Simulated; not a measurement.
# LaB2Rh3: electron–phonon coupling, part 3 of 4

Aim: for LaB2Rh3, find the equilibrium cell, relax to small forces and stress and compute electron–phonon coupling and what follows from it.

DFT PBE, scalar-relativistic, plane waves, PAW.

### Step 4. Relaxing to 0.001 eV/Å, with the smearing for a metal

Response functions are second derivatives at a minimum, so forces and stress are first brought close to zero on the mesh and occupations that the response runs use.

Input file input.yaml:

```yaml
crystal:
  lattice:
    - [5.5048291103, 0.0, 0.0]
    - [-2.7524145552, 4.767321853, 0.0]
    - [0.0, 0.0, 3.1558435795]
  atoms:
    - { symbol: La, position: [0.0, 0.0, 0.0] }
    - { symbol: B, position: [0.3333333333, 0.6666666667, 0.0] }
    - { symbol: B, position: [0.6666666667, 0.3333333333, 0.0] }
    - { symbol: Rh, position: [0.5, 0.0, 0.5] }
    - { symbol: Rh, position: [0.5, 0.5, 0.5] }
    - { symbol: Rh, position: [0.0, 0.5, 0.5] }
basis:
  ecutwfc: 420
kpoints:
  mp_grid: { grid: [10, 10, 12] }
hamiltonian:
  xc: pbe
scf:
  occupations: { method: fermi_dirac, width: 0.15 }
output:
  forces: true
  stress: true
  eigenvalues: true
relax:
  adjacent_minimum: "off"
  f_tol: 0.001
  max_steps: 60
  cell: { stress_tol: 0.01 }
```

Started as:

```console
$ dft run input.yaml --threads 8 --pin off --max-ram 22528MiB --backend cpu --events-out ev --progress --plain --runs-dir out
```

Standard output:

```text
Warning: RAYON_NUM_THREADS=8 ignored (pool sized by the plan → 8); use --threads N
band count auto-derived: 42 (N_el = 68.0; filled up to band 34; 41 by the electrons, moments and atoms)
Engine: dft, aarch64-unknown-linux-gnu
Pseudopotentials: kind: paw
Pseudopotential: La, paw, valence charge 11, recommended cutoff 420 eV (normal), La.paw
Pseudopotential: B, paw, valence charge 3, recommended cutoff 420 eV (normal), B.paw
Pseudopotential: Rh, paw, valence charge 17, recommended cutoff 420 eV (normal), Rh.paw
Functional definition: PBE
  parameter kappa = 0.804
  parameter beta = 0.06672455060314922
  exchange = pbe_x(kappa = kappa, mu = beta*pi^2/3)
  correlation = pbe_c(beta = beta)
Crystal: 6 atoms, lattice volume = 82.820 Å³
Basis set: ecut = 420 eV, 1601 PW (Γ), exchange–correlation on 80×80×48 points (8 copies of the dense FFT grid, shifted against one another)
Bands: 42, of which v1, the nominal top of the filled ones, is band 34 counted from 1 (33 counted from 0)
Symmetry: 24 space group operations
Space group: P6/mmm (ITA 191), of the structure as read, at distance tolerance 4.4e-5 Å
k-points: 98 of 1200
Non-local potential: La, projectors of the file, l = 0: 3, l = 1: 2, l = 2: 2, l = 3: 3
Non-local potential: B, projectors of the file, l = 0: 2, l = 1: 2, l = 2: 1
Non-local potential: Rh, projectors of the file, l = 0: 3, l = 1: 2, l = 2: 2, l = 3: 1
PAW form: soft (Blöchl's): semilocal exchange-correlation on the pseudo side does not see the compensation charge
PAW one-centre angular grid: La, 590 points (default); XC on 64 Gauss nodes
PAW one-centre angular grid: B, 110 points (default); XC on 64 Gauss nodes
PAW one-centre angular grid: Rh, 590 points (default); XC on 64 Gauss nodes
Initial density: superposition of atomic densities (neutral atoms: chi_scale 0, normalization atom), corrected by the library's trained network
Initial wavefunctions: pseudopotential atomic-orbital guess
Functional: x = pbe(κ = 0.804, μ = 0.2195149727645171), c = pbe(β = 0.06672455060314922)
SCF iter   1: F=—  HF=-25774.682156 eV  |F-HF|=—  |Δ(HF+E_count)|=         —  Δρ=3.88e-3  dr2=7.71e-3  ethr=1.77e-3  ⟨swp⟩=4.3  Hψ=13587  notcnv=0
preconditioner: auto → Kerker (q_TF=auto, 2.640 Å⁻¹)  [metal: Δε(μ)=0.029 eV  Ē_g=7.350 eV  σ=0.150 eV  W_gap=0.05  n_scr=32 (ndim 8)  ℏωp=26.4 eV  f_vac=0.000  D(μ)=2.62/eV (n_scr^D=26)]
SCF iter   2: F=—  HF=-25774.682518 eV  |F-HF|=—  |Δ(HF+E_count)|=   3.62e-4  Δρ=1.62e-3  dr2=7.66e-4  ethr=1.13e-5  ⟨swp⟩=2.3  Hψ=7464  notcnv=0
SCF iter   3: F=—  HF=-25774.682807 eV  |F-HF|=—  |Δ(HF+E_count)|=   2.89e-4  Δρ=5.17e-4  dr2=1.05e-4  ethr=1.13e-6  ⟨swp⟩=2.3  Hψ=6338  notcnv=0
SCF iter   4: F=—  HF=-25774.682841 eV  |F-HF|=—  |Δ(HF+E_count)|=   3.45e-5  Δρ=8.88e-5  dr2=6.20e-6  ethr=1.54e-7  ⟨swp⟩=2.2  Hψ=6266  notcnv=0
SCF iter   5: F=—  HF=-25774.682830 eV  |F-HF|=—  |Δ(HF+E_count)|=   1.12e-5  Δρ=1.61e-5  dr2=1.31e-7  ethr=9.12e-9  ⟨swp⟩=2.1  Hψ=6585  notcnv=0
SCF iter   6: F=-25774.682830 eV  HF=-25774.682830 eV  |F-HF|=3.30e-9  |Δ(HF+E_count)|=   3.07e-8  Δρ=3.80e-6  dr2=6.99e-9  ethr=1.47e-10  ⟨swp⟩=7.3  Hψ=16969  notcnv=0
SCF 1 converged in 6 iterations: F = -25774.682830 eV  dr2 = 6.99e-9
relax step   1: F+E_penalty+E_count = -25774.68283024 eV  Δ(F+E_penalty+E_count) = +0.000e0 eV  max|allowed force component| = 8.018e-17 eV/Å  Δτ_max = 0.0000 Å  P = +0.161 GPa  Ω = 82.820 Å³  (6 SCF iters, dr2 threshold 1.00e-7 eV, accepted)
Crystal: 6 atoms, lattice volume = 83.057 Å³
Basis set: ecut = 420 eV, 1625 PW (Γ), exchange–correlation on 80×80×48 points (8 copies of the dense FFT grid, shifted against one another)
Initial density: handed on by an earlier stage of this run
Initial wavefunctions: those handed on with the density
iter 1 solved again at ethr=1.25e-6 eV; its pass at ethr=3.10e-3 eV (dr2=8.47e-4 eV) is discarded
SCF iter   1: F=—  HF=-25774.684131 eV  |F-HF|=—  |Δ(HF+E_count)|=         —  Δρ=9.95e-4  dr2=8.26e-4  ethr=1.25e-6  ⟨swp⟩=2.3  Hψ=23345  notcnv=0
preconditioner: auto → Kerker (q_TF=auto, 2.639 Å⁻¹)  [metal: Δε(μ)=0.024 eV  Ē_g=7.320 eV  σ=0.150 eV  W_gap=0.04  n_scr=32 (ndim 8)  ℏωp=26.4 eV  f_vac=0.000  D(μ)=2.73/eV (n_scr^D=26)]
SCF iter   2: F=—  HF=-25774.684037 eV  |F-HF|=—  |Δ(HF+E_count)|=   9.39e-5  Δρ=5.72e-4  dr2=2.81e-4  ethr=1.22e-6  ⟨swp⟩=1.0  Hψ=4116  notcnv=0
SCF iter   3: F=—  HF=-25774.683981 eV  |F-HF|=—  |Δ(HF+E_count)|=   5.62e-5  Δρ=7.86e-5  dr2=3.77e-6  ethr=4.13e-7  ⟨swp⟩=2.1  Hψ=6107  notcnv=0
iter 4 did not close the SCF: its close was put off for the readings that it lacked (scf_convergence_deferred on its scf_iter line)
SCF iter   4: F=-25774.683981 eV  HF=-25774.683981 eV  |F-HF|=2.17e-8  |Δ(HF+E_count)|=   2.30e-7  Δρ=1.99e-5  dr2=2.77e-7  ethr=5.55e-9  ⟨swp⟩=2.2  Hψ=7342  notcnv=0
iter 5 did not close the SCF: its close was put off for the readings that it lacked (scf_convergence_deferred on its scf_iter line)
SCF iter   5: F=-25774.683981 eV  HF=-25774.683981 eV  |F-HF|=4.76e-9  |Δ(HF+E_count)|=   2.76e-8  Δρ=5.63e-6  dr2=2.49e-8  ethr=4.07e-10  ⟨swp⟩=2.7  Hψ=7243  notcnv=0
SCF iter   6: F=-25774.683981 eV  HF=-25774.683981 eV  |F-HF|=1.31e-10  |Δ(HF+E_count)|=   2.62e-9  Δρ=1.23e-6  dr2=1.17e-9  ethr=3.66e-11  ⟨swp⟩=3.2  Hψ=12992  notcnv=0
the search or the solves at the SCF's close seem to have found levels that the self-consistency loop had missed (the run counts 1). By its estimate they hold 1.40e-11 electrons. The energies and the density leave them out; if the run goes on with those levels, later outputs use occupations computed again with them
SCF 2 converged in 6 iterations: F = -25774.683981 eV  dr2 = 1.17e-9
relax step   2: F+E_penalty+E_count = -25774.68398150 eV  Δ(F+E_penalty+E_count) = -1.151e-3 eV  max|allowed force component| = 6.168e-17 eV/Å  Δτ_max = 0.0000 Å  P = -0.479 GPa  Ω = 83.057 Å³  energy of the carried Pulay correction = -1.943e-4 eV  (6 SCF iters, dr2 threshold 6.00e-7 eV, accepted)
Crystal: 6 atoms, lattice volume = 82.707 Å³
iter 1 solved again at ethr=1.01e-5 eV; its pass at ethr=3.10e-3 eV (dr2=6.85e-3 eV) is discarded
SCF iter   1: F=—  HF=-25774.685291 eV  |F-HF|=—  |Δ(HF+E_count)|=         —  Δρ=2.02e-3  dr2=6.64e-3  ethr=1.01e-5  ⟨swp⟩=2.7  Hψ=19940  notcnv=0
preconditioner: auto → Kerker (q_TF=auto, 2.641 Å⁻¹)  [metal: Δε(μ)=0.004 eV  Ē_g=7.333 eV  σ=0.150 eV  W_gap=0.01  n_scr=32 (ndim 8)  ℏωp=26.5 eV  f_vac=0.000  D(μ)=2.77/eV (n_scr^D=26)]
SCF iter   2: F=—  HF=-25774.684555 eV  |F-HF|=—  |Δ(HF+E_count)|=   7.36e-4  Δρ=6.62e-4  dr2=8.22e-4  ethr=9.76e-6  ⟨swp⟩=1.1  Hψ=4127  notcnv=0
SCF iter   3: F=—  HF=-25774.684415 eV  |F-HF|=—  |Δ(HF+E_count)|=   1.40e-4  Δρ=1.93e-4  dr2=5.94e-5  ethr=1.21e-6  ⟨swp⟩=1.3  Hψ=4178  notcnv=0
SCF iter   4: F=—  HF=-25774.684391 eV  |F-HF|=—  |Δ(HF+E_count)|=   2.43e-5  Δρ=5.20e-5  dr2=1.64e-6  ethr=8.74e-8  ⟨swp⟩=2.1  Hψ=6991  notcnv=0
iter 5 did not close the SCF: its close was put off for the readings that it lacked (scf_convergence_deferred on its scf_iter line)
SCF iter   5: F=-25774.684390 eV  HF=-25774.684390 eV  |F-HF|=9.92e-8  |Δ(HF+E_count)|=   2.93e-7  Δρ=1.36e-5  dr2=1.55e-7  ethr=2.41e-9  ⟨swp⟩=2.1  Hψ=7493  notcnv=0
SCF iter   6: F=-25774.684390 eV  HF=-25774.684390 eV  |F-HF|=6.37e-9  |Δ(HF+E_count)|=   4.31e-9  Δρ=2.30e-6  dr2=8.24e-9  ethr=2.28e-10  ⟨swp⟩=4.1  Hψ=15103  notcnv=0
SCF 3 converged in 6 iterations: F = -25774.684390 eV  dr2 = 8.24e-9
relax step   3: F+E_penalty+E_count = -25774.68439020 eV  Δ(F+E_penalty+E_count) = -4.087e-4 eV  max|allowed force component| = 1.264e-16 eV/Å  Δτ_max = 0.0000 Å  P = +0.320 GPa  Ω = 82.707 Å³  energy of the carried Pulay correction = +2.943e-5 eV  (6 SCF iters, dr2 threshold 6.00e-7 eV, accepted)
Crystal: 6 atoms, lattice volume = 82.848 Å³
iter 1 solved again at ethr=1.74e-6 eV; its pass at ethr=3.10e-3 eV (dr2=1.19e-3 eV) is discarded
SCF iter   1: F=—  HF=-25774.684660 eV  |F-HF|=—  |Δ(HF+E_count)|=         —  Δρ=8.51e-4  dr2=1.17e-3  ethr=1.74e-6  ⟨swp⟩=2.2  Hψ=19437  notcnv=0
preconditioner: auto → Kerker (q_TF=auto, 2.640 Å⁻¹)  [metal: Δε(μ)=0.012 eV  Ē_g=7.343 eV  σ=0.150 eV  W_gap=0.02  n_scr=32 (ndim 8)  ℏωp=26.4 eV  f_vac=0.000  D(μ)=2.71/eV (n_scr^D=26)]
SCF iter   2: F=—  HF=-25774.684535 eV  |F-HF|=—  |Δ(HF+E_count)|=   1.26e-4  Δρ=2.78e-4  dr2=1.42e-4  ethr=1.72e-6  ⟨swp⟩=1.1  Hψ=4125  notcnv=0
SCF iter   3: F=—  HF=-25774.684492 eV  |F-HF|=—  |Δ(HF+E_count)|=   4.30e-5  Δρ=9.16e-5  dr2=1.53e-5  ethr=2.08e-7  ⟨swp⟩=1.9  Hψ=4446  notcnv=0
SCF iter   4: F=—  HF=-25774.684489 eV  |F-HF|=—  |Δ(HF+E_count)|=   2.85e-6  Δρ=3.26e-5  dr2=6.40e-7  ethr=2.25e-8  ⟨swp⟩=2.1  Hψ=6607  notcnv=0
iter 5 did not close the SCF: its close was put off for the readings that it lacked (scf_convergence_deferred on its scf_iter line)
SCF iter   5: F=-25774.684489 eV  HF=-25774.684489 eV  |F-HF|=2.74e-9  |Δ(HF+E_count)|=   1.49e-7  Δρ=5.12e-6  dr2=1.45e-8  ethr=9.40e-10  ⟨swp⟩=2.1  Hψ=7044  notcnv=0
SCF iter   6: F=-25774.684489 eV  HF=-25774.684489 eV  |F-HF|=1.95e-9  |Δ(HF+E_count)|=   2.66e-9  Δρ=1.26e-6  dr2=2.45e-9  ethr=2.13e-11  ⟨swp⟩=3.0  Hψ=13480  notcnv=0
SCF 4 converged in 6 iterations: F = -25774.684489 eV  dr2 = 2.45e-9
relax step   4: F+E_penalty+E_count = -25774.68448875 eV  Δ(F+E_penalty+E_count) = -9.855e-5 eV  max|allowed force component| = 1.927e-16 eV/Å  Δτ_max = 0.0000 Å  P = -0.002 GPa  Ω = 82.848 Å³  energy of the carried Pulay correction = -6.010e-5 eV  (6 SCF iters, dr2 threshold 4.42e-7 eV, accepted)
Initial wavefunctions: pseudopotential atomic-orbital guess (no wavefunctions were taken with the density)
iter 1 solved again at ethr=3.05e-7 eV; its pass at ethr=3.10e-3 eV (dr2=2.08e-4 eV) is discarded
SCF iter   1: F=—  HF=-25774.684534 eV  |F-HF|=—  |Δ(HF+E_count)|=         —  Δρ=9.79e-5  dr2=2.06e-7  ethr=3.05e-7  ⟨swp⟩=3.9  Hψ=25238  notcnv=0
eigensolver tolerance schedule: the retry pair's looser diagonalisation over-reported the residual by 1006.54 of it (diagonalisation noise at 0.11 of the residual, at the tolerance the schedule requests for it); recorded, not acted on — ethr = c·dr2/N_el stays at c = 1.0e-1
preconditioner: auto → Kerker (q_TF=auto, 2.640 Å⁻¹)  [metal: Δε(μ)=0.015 eV  Ē_g=7.337 eV  σ=0.150 eV  W_gap=0.03  n_scr=32 (ndim 8)  ℏωp=26.4 eV  f_vac=0.000  D(μ)=2.72/eV (n_scr^D=26)]
SCF iter   2: F=—  HF=-25774.684540 eV  |F-HF|=—  |Δ(HF+E_count)|=   6.12e-6  Δρ=4.96e-5  dr2=4.88e-8  ethr=3.03e-10  ⟨swp⟩=2.7  Hψ=7757  notcnv=0
SCF iter   3: F=—  HF=-25774.684546 eV  |F-HF|=—  |Δ(HF+E_count)|=   6.11e-6  Δρ=2.39e-6  dr2=7.11e-10  ethr=7.18e-11  ⟨swp⟩=2.3  Hψ=7253  notcnv=0
SCF iter   4: F=—  HF=-25774.684546 eV  |F-HF|=—  |Δ(HF+E_count)|=   1.08e-8  Δρ=3.55e-7  dr2=3.96e-11  ethr=1.05e-12  ⟨swp⟩=2.5  Hψ=7503  notcnv=0
SCF iter   5: F=—  HF=-25774.684546 eV  |F-HF|=—  |Δ(HF+E_count)|=  8.73e-11  Δρ=7.80e-8  dr2=3.93e-12  ethr=1.00e-12  ⟨swp⟩=1.0  Hψ=4116  notcnv=0
iter 6 did not close the SCF: its close was put off for the readings that it lacked (scf_convergence_deferred on its scf_iter line)
SCF iter   6: F=-25774.684546 eV  HF=-25774.684546 eV  |F-HF|=0.00e0  |Δ(HF+E_count)|=  7.28e-12  Δρ=2.06e-8  dr2=5.80e-13  ethr=1.00e-12  ⟨swp⟩=1.0  Hψ=4116  notcnv=0
iter 7 did not close the SCF: its close was put off for the readings that it lacked (scf_convergence_deferred on its scf_iter line)
SCF iter   7: F=-25774.684546 eV  HF=-25774.684546 eV  |F-HF|=0.00e0  |Δ(HF+E_count)|=  7.28e-12  Δρ=5.75e-9  dr2=1.74e-14  ethr=1.00e-12  ⟨swp⟩=1.0  Hψ=4116  notcnv=0
iter 8 did not close the SCF: its close was put off for the readings that it lacked (scf_convergence_deferred on its scf_iter line)
SCF iter   8: F=-25774.684546 eV  HF=-25774.684546 eV  |F-HF|=3.64e-12  |Δ(HF+E_count)|=  3.64e-12  Δρ=7.38e-10  dr2=2.31e-16  ethr=1.00e-12  ⟨swp⟩=1.0  Hψ=4116  notcnv=0
iter 9 did not close the SCF: its close was put off for the readings that it lacked (scf_convergence_deferred on its scf_iter line)
SCF iter   9: F=-25774.684546 eV  HF=-25774.684546 eV  |F-HF|=0.00e0  |Δ(HF+E_count)|=  1.09e-11  Δρ=2.27e-10  dr2=4.16e-17  ethr=1.00e-12  ⟨swp⟩=1.0  Hψ=4116  notcnv=0
SCF iter  10: F=-25774.684546 eV  HF=-25774.684546 eV  |F-HF|=3.64e-12  |Δ(HF+E_count)|=  3.64e-12  Δρ=7.47e-11  dr2=3.73e-18  ethr=1.00e-12  ⟨swp⟩=3.2  Hψ=10475  notcnv=0
SCF 5 converged in 10 iterations: F = -25774.684546 eV  dr2 = 3.73e-18
relax step   5: F+E_penalty+E_count = -25774.68454636 eV  Δ(F+E_penalty+E_count) = -5.761e-5 eV  max|allowed force component| = 1.927e-16 eV/Å  Δτ_max = 0.0000 Å  P = -0.000 GPa  Ω = 82.848 Å³  stress off target by 2.01e-3 GPa  SCF on the basis re-selected at this cell (its energy is not comparable with the rows above)  (10 SCF iters)
basis re-selected at this cell: Δ(F+E_penalty+E_count) = -5.761e-5 eV, ΔP = +0.002 GPa vs the last step (what re-selecting the basis moved, of the pressure what is left beyond the Pulay correction that the steps carried, after the strain that the cell walked since its last selection, with what the two solves' SCF thresholds leave and, on support functions, any second-order correction that the steps lacked; it is no measure of the basis error at this ecutwfc). This SCF's stress stands 2.01e-3 GPa from its target on what of the cell is left free (relax.cell.stress_tol is 1.00e-2 GPa) and its largest allowed force component is 1.93e-16 eV/Å (relax.f_tol is 1.00e-3 eV/Å): within both
SCF converged after 10 iterations
Free energy (F): -25774.684546 eV
Harris-Foulkes:  -25774.684546 eV  (|F-HF|=3.64e-12)
Internal energy: -25774.483056 eV  (E = F + TS)
E sigma→0 (E₀):  -25774.583801 eV
Entropy (-TS):   -0.201490 eV (-33.582 meV/atom)
Fermi energy:    17.951910 eV
--- Per-component energies (eV) ---
  E_band       = -379.925938
  E_kinetic    = 2010.303015
  E_local      = -6494.268294  (includes V_loc(G=0)·N_el)
  E_nonlocal   = 1182.517406
  E_hartree    = 2434.013682
  E_xc         = -871.557567
  E_vxc        = -1062.766409  (∫ρ·V_xc dr)
  E_paw        = -16335.331873  (= ΣΔE_a)
  E_vpaw       = -883.741651  (= ΣTr[D̂ρ^β])
  E_aug_tail   = 0.002631  (compensation charges beyond the density's cutoff)
  E_ewald      = -7700.162057
  E_smearing   = -0.201490  (= −TS)
  E_closure    = 0.000000  (closes the sum)
  Σ components = -25774.684546   (vs F -25774.684546, Δ=0.00e0)
--- Forces (eV/Å), atoms counted from 1 ---
  atom   1  La    -0.00000000    -0.00000000     0.00000000
  atom   2  B     -0.00000000    -0.00000000     0.00000000
  atom   3  B      0.00000000     0.00000000    -0.00000000
  atom   4  Rh     0.00000000     0.00000000     0.00000000
  atom   5  Rh     0.00000000     0.00000000     0.00000000
  atom   6  Rh    -0.00000000     0.00000000     0.00000000
  max |Σ_I F_I| component: 1.85e-17 eV/Å
--- Stress (GPa, compression-positive) ---
        0.000353      -0.000000      -0.000000
       -0.000000       0.000353      -0.000000
       -0.000000      -0.000000      -0.002011
  P = ⅓ Tr σ = -0.0004 GPa (-0.004 kbar)
--- Band table (eV; the first three rows and the last of 98) ---
  k-point 0: bands = ["-60.7293", "-60.6875", "-60.6875", "-29.0460", "-28.7225", "-28.7225", "-28.6285", "-28.5793", "-28.5793", "-28.4230", "-28.4230", "-28.3158", "-14.3893", "1.8251", "1.8251", "3.1669", "7.6777", "11.7902", "11.7902", "11.7991", "12.4805", "12.8557", "13.6887", "13.9556", "13.9556", "15.2661", "15.2661", "16.1589", "16.1589", "16.7335", "16.7335", "16.9719", "17.8692", "17.8692", "18.3400", "18.5536", "19.1880", "19.9091", "19.9091", "19.9881", "19.9881", "20.6441"]
  k-point 1: bands = ["-60.7289", "-60.6872", "-60.6872", "-29.0454", "-28.7219", "-28.7219", "-28.6344", "-28.5848", "-28.5848", "-28.4225", "-28.4225", "-28.3154", "-14.3615", "1.8488", "1.8488", "2.9202", "7.7883", "11.2931", "11.9137", "11.9137", "12.8330", "13.0388", "13.8468", "14.0085", "14.0085", "15.0214", "15.0214", "16.1794", "16.1794", "16.5899", "16.5899", "16.8990", "18.1910", "18.1910", "18.3424", "18.8053", "19.0381", "19.8482", "19.8482", "19.9780", "19.9780", "20.6786"]
  k-point 2: bands = ["-60.7280", "-60.6863", "-60.6863", "-29.0435", "-28.7202", "-28.7202", "-28.6504", "-28.5997", "-28.5997", "-28.4212", "-28.4212", "-28.3143", "-14.2842", "1.9144", "1.9144", "2.2996", "8.1103", "10.6382", "12.2649", "12.2649", "12.7439", "13.8434", "14.1684", "14.1684", "14.1984", "14.5021", "14.5021", "16.2363", "16.2363", "16.3605", "16.3605", "16.7106", "18.3490", "18.5209", "18.5209", "18.6162", "19.4880", "19.6513", "19.6513", "20.1046", "20.1046", "20.7638"]
  k-point 97: bands = ["-60.7061", "-60.7008", "-60.6826", "-28.8842", "-28.8392", "-28.6917", "-28.6846", "-28.6746", "-28.6606", "-28.4565", "-28.3869", "-28.3688", "-13.9476", "0.3009", "2.2208", "2.2230", "9.9795", "10.2694", "12.0532", "12.6076", "13.1393", "13.8828", "13.8991", "14.0775", "14.3056", "14.4403", "14.4961", "15.8997", "16.3488", "16.4115", "16.4664", "16.5614", "17.3185", "17.4823", "17.5433", "17.9531", "19.7091", "20.0971", "20.3392", "20.6920", "21.0293", "21.0565"]
--- Relaxed structure (4 steps of the walk, 4 accepted, 1 SCFs on fresh bases) ---
  F+E_penalty+E_count = -25774.68454636 eV   max|allowed force component| = 1.927e-16 eV/Å   (the final SCF, on the basis selected at the relaxed cell)
  cell:  # Å, volume = 82.8482 Å³
    - [5.523668511813587, 2.8966274552387286e-11, -2.6349265009447336e-34]
    - [-2.7618342559318787, 4.783637253300268, 4.477035493939094e-34]
    - [-2.0915549832629867e-34, 2.0915549832629867e-34, 3.1354315993585926]
  atoms:
    - { symbol: La, position: [-4.109724863766541e-35, 7.15391376641429e-36, -4.7582482784893676e-35] }
    - { symbol: B, position: [0.33333333333333326, 0.6666666666666667, 2.069343428063567e-35] }
    - { symbol: B, position: [0.6666666666666666, 0.33333333333333337, 5.120714473348982e-35] }
    - { symbol: Rh, position: [0.5, -4.038968053347131e-28, 0.5] }
    - { symbol: Rh, position: [0.5, 0.49999999999999994, 0.5] }
    - { symbol: Rh, position: [8.001884515184777e-36, 0.5, 0.5] }
```

It took 14 s on 8 threads of Arm Neoverse V1, shared host; peak memory 0.71 GiB.

Step by step:

```csv
step,E - E(step 1) (eV/cell),largest force component (eV/Å),pressure (GPa),volume (Å³)
1,0.0000,0.0000,0.16,82.82
2,-0.0012,0.0000,-0.48,83.06
3,-0.0016,0.0000,0.32,82.71
4,-0.0017,0.0000,0.00,82.85
5,-0.0017,0.0000,0.00,82.85
```

Step 1 is the start. Step 5 repeats the geometry before it on a plane-wave basis chosen anew for that cell, so its energy need not be comparable with the rows above.

|  | before | after | change |
| --- | --- | --- | --- |
| a (Å) | 5.505 | 5.524 | +0.3 % |
| b (Å) | 5.505 | 5.524 | +0.3 % |
| c (Å) | 3.156 | 3.135 | -0.6 % |
| volume (Å³/atom) | 13.80 | 13.81 | 0.0 % |
| shortest distance (Å) | 2.239 | 2.236 | -0.1 % |
| space group (0.01 Å) | P6/mmm | P6/mmm | same |

The run keeps the 24 symmetry operations of the start, so it could not have lowered the symmetry.

[end of part 3 of 4]
